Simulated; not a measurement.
# SrC2: a line through an energy map

One line of a two-coordinate grid on SrC₂ (I4/mmm, No. 139; 3 atoms in the cell): lattice constant c is varied, at lattice constant a (and b) = 4.123 Å.

Computed with an electronic-structure code (DFT PBE, scalar-relativistic, plane waves, PAW, unless a step's input says otherwise).

13 further runs of the same task are left out: 13 set aside as unsound or not needed.

**1. The starting structure**

It takes space group I4/mmm (No. 139, tetragonal). The conventional cell has a = 4.123 Å, b = 4.123 Å, c = 6.805 Å, α = 90.00°, β = 90.00°, γ = 90.00°. Sr (site symmetry 4/mmm) is surrounded by 10 C at 2.77 to 2.98 Å. C (site symmetry 4mm) is surrounded by 1 C at 1.26 Å.

As a file:

```xyz
3
Lattice="-2.0617 2.0617 3.4027 2.0617 -2.0617 3.4027 2.0617 2.0617 -3.4027" Properties=species:S:1:pos:R:3 pbc="T T T"
Sr    0.0000    0.0000    0.0000
C     0.0000    0.0000    2.7722
C     0.0000    0.0000    4.0332
```

This cell was relaxed beforehand with the same method: volume 19.28 Å³/atom, gap on the mesh 1.70 eV.

**2. What is varied**

The energy is mapped over the lattice constants a and c of the conventional cell.

- lattice constant a (and b): 7 values from 4.000 to 4.247 Å
- lattice constant c: 7 values from 5.989 to 7.622 Å

Nothing else is relaxed (fractional coordinates fixed). Energies count from the relaxed crystal. Points are written as (first, second).

**3. The run at (4.123 Å, 5.989 Å)**

The input, input.yaml:

```yaml
crystal:
  lattice:
    - [-2.0617207236, 2.0617207236, 2.99435]
    - [2.0617207236, -2.0617207236, 2.99435]
    - [2.0617207236, 2.0617207236, -2.99435]
  atoms:
    - { symbol: Sr, position: [0.0, 0.0, 0.0] }
    - { symbol: C, position: [0.4073497572, 0.4073497572, 0.0] }
    - { symbol: C, position: [0.5926502428, 0.5926502428, 0.0] }
basis:
  ecutwfc: 520.0
kpoints:
  mp_grid: { grid: [10, 10, 10] }
hamiltonian:
  xc: pbe
scf:
  occupations: { method: gaussian, width: 0.05 }
output:
  forces: true
  stress: true
  eigenvalues: true
```

Started as:

```console
$ dft run input.yaml --threads 1 --pin off --max-ram 2048MiB --backend cpu --events-out ev --progress --plain --runs-dir out
```

Output, cut to the lines that bear on the results:

```text
Warning: RAYON_NUM_THREADS=1 ignored (pool sized by the plan → 1); use --threads N
[...]
Pseudopotentials: kind: paw
Pseudopotential: Sr, paw, valence charge 10, recommended cutoff 420 eV (normal), Sr.paw
Pseudopotential: C, paw, valence charge 4, recommended cutoff 420 eV (normal), C.paw
Functional definition: PBE
[...]
Crystal: 3 atoms, lattice volume = 50.912 Å³
Basis set: ecut = 520 eV, 1387 PW (Γ), exchange–correlation on 64×64×64 points (8 copies of the dense FFT grid, shifted against one another)
Bands: 13, of which v1, the nominal top of the filled ones, is band 9 counted from 1 (8 counted from 0)
Symmetry: 16 space group operations
Space group: I4/mmm (ITA 139), of the structure as read, at distance tolerance 3.7e-5 Å
k-points: 102 of 1000
[...]
SCF iter   1: F=—  HF=-4044.329235 eV  |F-HF|=—  |Δ(HF+E_count)|=         —  Δρ=3.36e-3  dr2=3.01e-3  ethr=1.77e-3  ⟨swp⟩=7.2  Hψ=9777  notcnv=0
[...]
SCF iter   6: F=-4044.335832 eV  HF=-4044.335832 eV  |F-HF|=2.16e-8  |Δ(HF+E_count)|=   3.95e-7  Δρ=5.39e-6  dr2=8.70e-9  ethr=5.56e-10  ⟨swp⟩=8.0  Hψ=7397  notcnv=0
[...]
SCF converged after 6 iterations
Free energy (F): -4044.335832 eV
[...]
E sigma→0 (E₀):  -4044.335832 eV
Fermi energy:    6.713929 eV
[...]
--- Forces (eV/Å), atoms counted from 1 ---
  atom   1  Sr     0.00000000     0.00000000     0.00000000
  atom   2  C      0.00000000    -0.00000000   -16.40328452
  atom   3  C      0.00000000    -0.00000000    16.40328452
[...]
--- Stress (GPa, compression-positive) ---
        1.242495       0.000000       0.000000
        0.000000       1.242495      -0.000000
        0.000000       0.000000      94.678500
  P = ⅓ Tr σ = 32.3878 GPa (323.878 kbar)
--- Band table (eV; the first three rows and the last of 102) ---
  k-point 0: bands = ["-26.8705", "-8.9056", "-8.9056", "-8.8369", "-7.2851", "3.3888", "4.3190", "4.3190", "4.3376", "9.3005", "9.3005", "10.8407", "11.0814"]
[...]
```

It took 4.4 s on 1 thread of Arm Neoverse V2, shared host; peak memory 0.36 GiB.

That is 572 meV/atom from the zero.

**4. Point (4.123 Å, 6.261 Å)**

Edit input.yaml of step 3 so:

```diff
@@ -2,5 +2,5 @@
   lattice:
-    - [-2.0617207236, 2.0617207236, 2.99435]
-    - [2.0617207236, -2.0617207236, 2.99435]
-    - [2.0617207236, 2.0617207236, -2.99435]
+    - [-2.0617207236, 2.0617207236, 3.13045]
+    - [2.0617207236, -2.0617207236, 3.13045]
+    - [2.0617207236, 2.0617207236, -3.13045]
   atoms:
```

Started as:

```console
$ dft run input.yaml --threads 1 --pin off --max-ram 2048MiB --backend cpu --events-out ev --progress --plain --runs-dir out
```

Output, cut to the lines that bear on the results:

```text
Warning: RAYON_NUM_THREADS=1 ignored (pool sized by the plan → 1); use --threads N
[...]
Pseudopotentials: kind: paw
Pseudopotential: Sr, paw, valence charge 10, recommended cutoff 420 eV (normal), Sr.paw
Pseudopotential: C, paw, valence charge 4, recommended cutoff 420 eV (normal), C.paw
Functional definition: PBE
[...]
Crystal: 3 atoms, lattice volume = 53.226 Å³
Basis set: ecut = 520 eV, 1419 PW (Γ), exchange–correlation on 64×64×64 points (8 copies of the dense FFT grid, shifted against one another)
Bands: 13, of which v1, the nominal top of the filled ones, is band 9 counted from 1 (8 counted from 0)
Symmetry: 16 space group operations
Space group: I4/mmm (ITA 139), of the structure as read, at distance tolerance 3.8e-5 Å
k-points: 102 of 1000
[...]
SCF iter   1: F=—  HF=-4045.375067 eV  |F-HF|=—  |Δ(HF+E_count)|=         —  Δρ=2.25e-3  dr2=1.49e-3  ethr=1.77e-3  ⟨swp⟩=7.2  Hψ=9695  notcnv=0
[...]
SCF iter   6: F=-4045.381611 eV  HF=-4045.381611 eV  |F-HF|=1.42e-8  |Δ(HF+E_count)|=   2.99e-7  Δρ=4.15e-6  dr2=5.72e-9  ethr=5.56e-10  ⟨swp⟩=8.1  Hψ=7382  notcnv=0
[...]
SCF converged after 6 iterations
Free energy (F): -4045.381611 eV
[...]
E sigma→0 (E₀):  -4045.381611 eV
Fermi energy:    6.216557 eV
[...]
--- Forces (eV/Å), atoms counted from 1 ---
  atom   1  Sr     0.00000000     0.00000000    -0.00000000
  atom   2  C     -0.00000000    -0.00000000    -9.41451035
  atom   3  C      0.00000000     0.00000000     9.41451035
[...]
--- Stress (GPa, compression-positive) ---
        0.827336       0.000000       0.000000
        0.000000       0.827336      -0.000000
        0.000000       0.000000      52.368238
  P = ⅓ Tr σ = 18.0076 GPa (180.076 kbar)
--- Band table (eV; the first three rows and the last of 102) ---
  k-point 0: bands = ["-27.4911", "-9.5138", "-9.5138", "-9.3961", "-7.4828", "3.0522", "3.5436", "4.1457", "4.1457", "8.9113", "8.9113", "10.4233", "10.5583"]
[...]
```

Wall time 4.7 s (1 thread of Arm Neoverse V2, shared host); peak memory 0.36 GiB.

Energy on the map's scale: 224 meV/atom.

**5. Point (4.123 Å, 6.533 Å)**

Edit input.yaml of step 4 so:

```diff
@@ -2,5 +2,5 @@
   lattice:
-    - [-2.0617207236, 2.0617207236, 3.13045]
-    - [2.0617207236, -2.0617207236, 3.13045]
-    - [2.0617207236, 2.0617207236, -3.13045]
+    - [-2.0617207236, 2.0617207236, 3.26655]
+    - [2.0617207236, -2.0617207236, 3.26655]
+    - [2.0617207236, 2.0617207236, -3.26655]
   atoms:
```

Started as:

```console
$ dft run input.yaml --threads 1 --pin off --max-ram 2048MiB --backend cpu --events-out ev --progress --plain --runs-dir out
```

Output, cut to the lines that bear on the results:

```text
[...]
SCF converged after 7 iterations
Free energy (F): -4045.904807 eV
[...]
E sigma→0 (E₀):  -4045.904807 eV
Fermi energy:    5.799811 eV
[...]
--- Forces (eV/Å), atoms counted from 1 ---
  atom   1  Sr     0.00000000     0.00000000     0.00000000
  atom   2  C      0.00000000     0.00000000    -4.05985482
  atom   3  C      0.00000000     0.00000000     4.05985482
[...]
--- Stress (GPa, compression-positive) ---
        0.412359      -0.000000       0.000000
       -0.000000       0.412359       0.000000
        0.000000      -0.000000      21.769169
  P = ⅓ Tr σ = 7.5313 GPa (75.313 kbar)
--- Band table (eV; the first three rows and the last of 102) ---
  k-point 0: bands = ["-28.0679", "-10.0737", "-10.0737", "-9.9480", "-7.6176", "2.7712", "2.8537", "3.9763", "3.9763", "8.5332", "8.5332", "9.8271", "10.2647"]
[...]
```

Run time: 5.3 s. Hardware: 1 thread of Arm Neoverse V2, shared host; peak memory 0.38 GiB.

That is 49 meV/atom from the zero.

**6. Point (4.123 Å, 7.078 Å)**

Edit input.yaml of step 5 so:

```diff
@@ -2,5 +2,5 @@
   lattice:
-    - [-2.0617207236, 2.0617207236, 3.26655]
-    - [2.0617207236, -2.0617207236, 3.26655]
-    - [2.0617207236, 2.0617207236, -3.26655]
+    - [-2.0617207236, 2.0617207236, 3.5388]
+    - [2.0617207236, -2.0617207236, 3.5388]
+    - [2.0617207236, 2.0617207236, -3.5388]
   atoms:
@@ -21 +21,5 @@
   eigenvalues: true
+  write_density: true
+  write_potential: true
+  elf: true
+  volumetric_format: npy
```

Started as:

```console
$ dft run input.yaml --threads 1 --pin off --max-ram 2048MiB --backend cpu --events-out ev --progress --plain --runs-dir out
```

Output, cut to the lines that bear on the results:

```text
Warning: RAYON_NUM_THREADS=1 ignored (pool sized by the plan → 1); use --threads N
[...]
Pseudopotentials: kind: paw
Pseudopotential: Sr, paw, valence charge 10, recommended cutoff 420 eV (normal), Sr.paw
Pseudopotential: C, paw, valence charge 4, recommended cutoff 420 eV (normal), C.paw
Functional definition: PBE
[...]
Crystal: 3 atoms, lattice volume = 60.169 Å³
Basis set: ecut = 520 eV, 1637 PW (Γ), exchange–correlation on 72×72×72 points (8 copies of the dense FFT grid, shifted against one another)
Bands: 13, of which v1, the nominal top of the filled ones, is band 9 counted from 1 (8 counted from 0)
Symmetry: 16 space group operations
Space group: I4/mmm (ITA 139), of the structure as read, at distance tolerance 3.9e-5 Å
k-points: 102 of 1000
[...]
SCF iter   1: F=—  HF=-4045.933028 eV  |F-HF|=—  |Δ(HF+E_count)|=         —  Δρ=2.64e-3  dr2=4.14e-3  ethr=1.77e-3  ⟨swp⟩=7.3  Hψ=9657  notcnv=0
[...]
SCF iter   6: F=-4045.936774 eV  HF=-4045.936774 eV  |F-HF|=1.37e-9  |Δ(HF+E_count)|=   5.29e-8  Δρ=3.39e-6  dr2=8.07e-9  ethr=5.56e-10  ⟨swp⟩=13.0  Hψ=11516  notcnv=0
[...]
SCF converged after 6 iterations
Free energy (F): -4045.936774 eV
[...]
E sigma→0 (E₀):  -4045.936774 eV
Fermi energy:    5.201899 eV
[...]
--- Forces (eV/Å), atoms counted from 1 ---
  atom   1  Sr     0.00000000     0.00000000    -0.00000000
  atom   2  C      0.00000000    -0.00000000     3.02876662
  atom   3  C      0.00000000    -0.00000000    -3.02876662
[...]
--- Stress (GPa, compression-positive) ---
       -0.404215      -0.000000       0.000000
       -0.000000      -0.404215      -0.000000
        0.000000       0.000000     -15.130774
  P = ⅓ Tr σ = -5.3131 GPa (-53.131 kbar)
--- Band table (eV; the first three rows and the last of 102) ---
  k-point 0: bands = ["-29.0926", "-11.0603", "-11.0603", "-10.9830", "-7.7523", "1.6720", "2.3303", "3.6560", "3.6560", "7.7998", "7.7998", "8.7938", "9.6659"]
[...]
```

Run time: 7.2 s. Hardware: 1 thread of Arm Neoverse V2, shared host; peak memory 0.38 GiB.

The maps below are laid out on this run's own conventional cell (a, b, c = 4.123, 4.123, 7.078 Å).

Density in a lattice plane of the grid's cell (edges 4.12 and 7.08 Å, at 0.000 of the third edge), which holds Sr and C.

Ten even steps from ' ' (0.02 e/Å³) to '@' (2.60 e/Å³):
```
@@@@##::              ::##@@
**++--..              ..--++
....                      ..
                            
..                          
--::..                  ..::
##++::..              ..::++
**++--..              ..--++
%%**--..              ..--**
@@##--..              ..--##
%%**--..              ..--**
**++--..              ..--++
##++::..              ..::++
--::..                  ..::
..                          
                            
....                      ..
**++--..              ..--++
@@@@##::              ::##@@
--%%@@--              --@@%%
```
Columns run along the first of these edges and rows up along the second, over one cell in 14 and 20 even steps from the bottom left corner. Atoms in the plane (fractional): Sr at (0.00, 0.00), C at (0.00, 0.41), C at (0.00, 0.59).

ELF in the same plane.

Ten even steps from ' ' (0.00) to '@' (0.96):
```
==**%%##--          --##%%##
%%%%%%++..          ..++%%%%
++==--..              ..::==
......                  ....
%%%%##++::          ::++##%%
@@@@@@%%++::      ::++%%@@@@
%%%%%%%%**--      --**%%%%%%
  --**##**--      --**##**--
==++####++--      --++####++
@@@@%%##++--      --++##%%@@
==++####++--      --++####++
  --**##**--      --**##**--
%%%%%%%%**--      --**%%%%%%
@@@@@@%%++::      ::++%%@@@@
%%%%##++::          ::++##%%
......                  ....
++==::..              ..--==
%%%%%%++..          ..++%%%%
==##%%##--          --##%%**
  --%%%%==          ==%%%%--
```
Columns run along the first of these edges and rows up along the second, over one cell in 14 and 20 even steps from the bottom left corner. Atoms in the plane (fractional): Sr at (0.00, 0.00), C at (0.00, 0.41), C at (0.00, 0.59).

Both are smooth fields of the valence electrons: close to the nuclei they are not physical.

Outside the cores ELF peaks at 0.97 beside C, off the lines to its neighbours, 0.7 Å from C; 0.90 on the C–C line, 0.7 Å from C.

Energy on the map's scale: 39 meV/atom.

**7. Grid point (4.123 Å, 7.350 Å)**

Edit input.yaml of step 6 so:

```diff
@@ -2,5 +2,5 @@
   lattice:
-    - [-2.0617207236, 2.0617207236, 3.5388]
-    - [2.0617207236, -2.0617207236, 3.5388]
-    - [2.0617207236, 2.0617207236, -3.5388]
+    - [-2.0617207236, 2.0617207236, 3.6749]
+    - [2.0617207236, -2.0617207236, 3.6749]
+    - [2.0617207236, 2.0617207236, -3.6749]
   atoms:
@@ -21,5 +21 @@
   eigenvalues: true
-  write_density: true
-  write_potential: true
-  elf: true
-  volumetric_format: npy
```

Started as:

```console
$ dft run input.yaml --threads 1 --pin off --max-ram 2048MiB --backend cpu --events-out ev --progress --plain --runs-dir out
```

Output, cut to the lines that bear on the results:

```text
Warning: RAYON_NUM_THREADS=1 ignored (pool sized by the plan → 1); use --threads N
[...]
Pseudopotentials: kind: paw
Pseudopotential: Sr, paw, valence charge 10, recommended cutoff 420 eV (normal), Sr.paw
Pseudopotential: C, paw, valence charge 4, recommended cutoff 420 eV (normal), C.paw
Functional definition: PBE
[...]
Crystal: 3 atoms, lattice volume = 62.483 Å³
Basis set: ecut = 520 eV, 1685 PW (Γ), exchange–correlation on 72×72×72 points (8 copies of the dense FFT grid, shifted against one another)
Bands: 13, of which v1, the nominal top of the filled ones, is band 9 counted from 1 (8 counted from 0)
Symmetry: 16 space group operations
Space group: I4/mmm (ITA 139), of the structure as read, at distance tolerance 4.0e-5 Å
k-points: 102 of 1000
[...]
SCF iter   1: F=—  HF=-4045.636747 eV  |F-HF|=—  |Δ(HF+E_count)|=         —  Δρ=3.03e-3  dr2=7.28e-3  ethr=1.77e-3  ⟨swp⟩=7.1  Hψ=9601  notcnv=0
[...]
SCF iter   6: F=-4045.639492 eV  HF=-4045.639492 eV  |F-HF|=2.24e-10  |Δ(HF+E_count)|=   3.11e-8  Δρ=2.79e-6  dr2=4.04e-9  ethr=5.56e-10  ⟨swp⟩=8.0  Hψ=7730  notcnv=0
[...]
SCF converged after 6 iterations
Free energy (F): -4045.639492 eV
[...]
E sigma→0 (E₀):  -4045.639492 eV
Fermi energy:    4.945799 eV
[...]
--- Forces (eV/Å), atoms counted from 1 ---
  atom   1  Sr     0.00000000     0.00000000     0.00000000
  atom   2  C      0.00000000    -0.00000000     5.24146823
  atom   3  C      0.00000000     0.00000000    -5.24146823
[...]
--- Stress (GPa, compression-positive) ---
       -0.793765       0.000000       0.000000
        0.000000      -0.793765       0.000000
        0.000000       0.000000     -25.331219
  P = ⅓ Tr σ = -8.9729 GPa (-89.729 kbar)
--- Band table (eV; the first three rows and the last of 102) ---
  k-point 0: bands = ["-29.5437", "-11.4930", "-11.4930", "-11.4538", "-7.7739", "1.1436", "2.1537", "3.5060", "3.5060", "7.4416", "7.4416", "8.3455", "9.3702"]
[...]
```

Run time: 5.3 s. Hardware: 1 thread of Arm Neoverse V2, shared host; peak memory 0.39 GiB.

On the map this point reads 138 meV/atom.

**8. Point (4.123 Å, 7.622 Å)**

Edit input.yaml of step 7 so:

```diff
@@ -2,5 +2,5 @@
   lattice:
-    - [-2.0617207236, 2.0617207236, 3.6749]
-    - [2.0617207236, -2.0617207236, 3.6749]
-    - [2.0617207236, 2.0617207236, -3.6749]
+    - [-2.0617207236, 2.0617207236, 3.811]
+    - [2.0617207236, -2.0617207236, 3.811]
+    - [2.0617207236, 2.0617207236, -3.811]
   atoms:
```

Started as:

```console
$ dft run input.yaml --threads 1 --pin off --max-ram 2048MiB --backend cpu --events-out ev --progress --plain --runs-dir out
```

Output, cut to the lines that bear on the results:

```text
[...]
SCF converged after 6 iterations
Free energy (F): -4045.222442 eV
[...]
E sigma→0 (E₀):  -4045.222442 eV
Fermi energy:    4.694727 eV
[...]
--- Forces (eV/Å), atoms counted from 1 ---
  atom   1  Sr     0.00000000     0.00000000     0.00000000
  atom   2  C     -0.00000000    -0.00000000     6.81179129
  atom   3  C     -0.00000000    -0.00000000    -6.81179129
[...]
--- Stress (GPa, compression-positive) ---
       -1.161694       0.000000      -0.000000
        0.000000      -1.161694      -0.000000
        0.000000      -0.000000     -31.904163
  P = ⅓ Tr σ = -11.4092 GPa (-114.092 kbar)
--- Band table (eV; the first three rows and the last of 102) ---
  k-point 0: bands = ["-29.9572", "-11.8904", "-11.8894", "-11.8894", "-7.7766", "0.6415", "1.9979", "3.3623", "3.3623", "7.0882", "7.0882", "7.9363", "9.0815"]
[...]
```

Run time: 5.5 s. Hardware: 1 thread of Arm Neoverse V2, shared host; peak memory 0.39 GiB.

Energy on the map's scale: 277 meV/atom.

**9. Results**

| lattice constant c (Å) | step | energy (meV/atom) | slope (meV/atom per Å) | pressure (GPa) | band gap on the k-mesh (eV) | largest force on an atom (eV/Å) |
| --- | --- | --- | --- | --- | --- | --- |
| 5.989 | 3 | 572 | −1675 | 32.4 | 1.50 | 16.4 |
| 6.261 | 4 | 224 | −926 | 18.0 | 1.70 | 9.4 |
| 6.533 | 5 | 49 | −385 | 7.5 | 1.78 | 4.1 |
| 6.805 | – | 0 | 0 | 0.0 | 1.70 | 0.0 |
| 7.078 | 6 | 39 | 268 | −5.3 | 1.57 | 3.0 |
| 7.350 | 7 | 138 | 448 | −9.0 | 1.43 | 5.2 |
| 7.622 | 8 | 277 | 564 | −11.4 | 1.30 | 6.8 |

Energies count from the relaxed crystal. Rows without a step come from runs not printed here or follow by symmetry. Slopes come from the forces (and the stress, where the cell changes), not from differences of energies.

The lowest point of the line is at 6.805 Å, 0 meV/atom from the zero. Energies and slopes round the minimum, fitted together, put the minimum at 6.8053 Å, with a curvature of about 1200 meV/atom per Å². The well is lopsided: two grid steps out, the energy rises by 224 meV/atom towards smaller values and 138 meV/atom towards larger ones. The highest point computed, at 5.989 Å, lies 572 meV/atom above the lowest. This is one cut through a surface in two coordinates; it holds the lowest point sampled, which need not be a minimum. Where forces pass 15 eV/Å atoms stand far too close, the PAW spheres overlap strongly and those numbers are rough.

The gaps are Kohn-Sham values of a semilocal functional, not quasiparticle or optical gaps. Such gaps usually fall short of the measured ones.
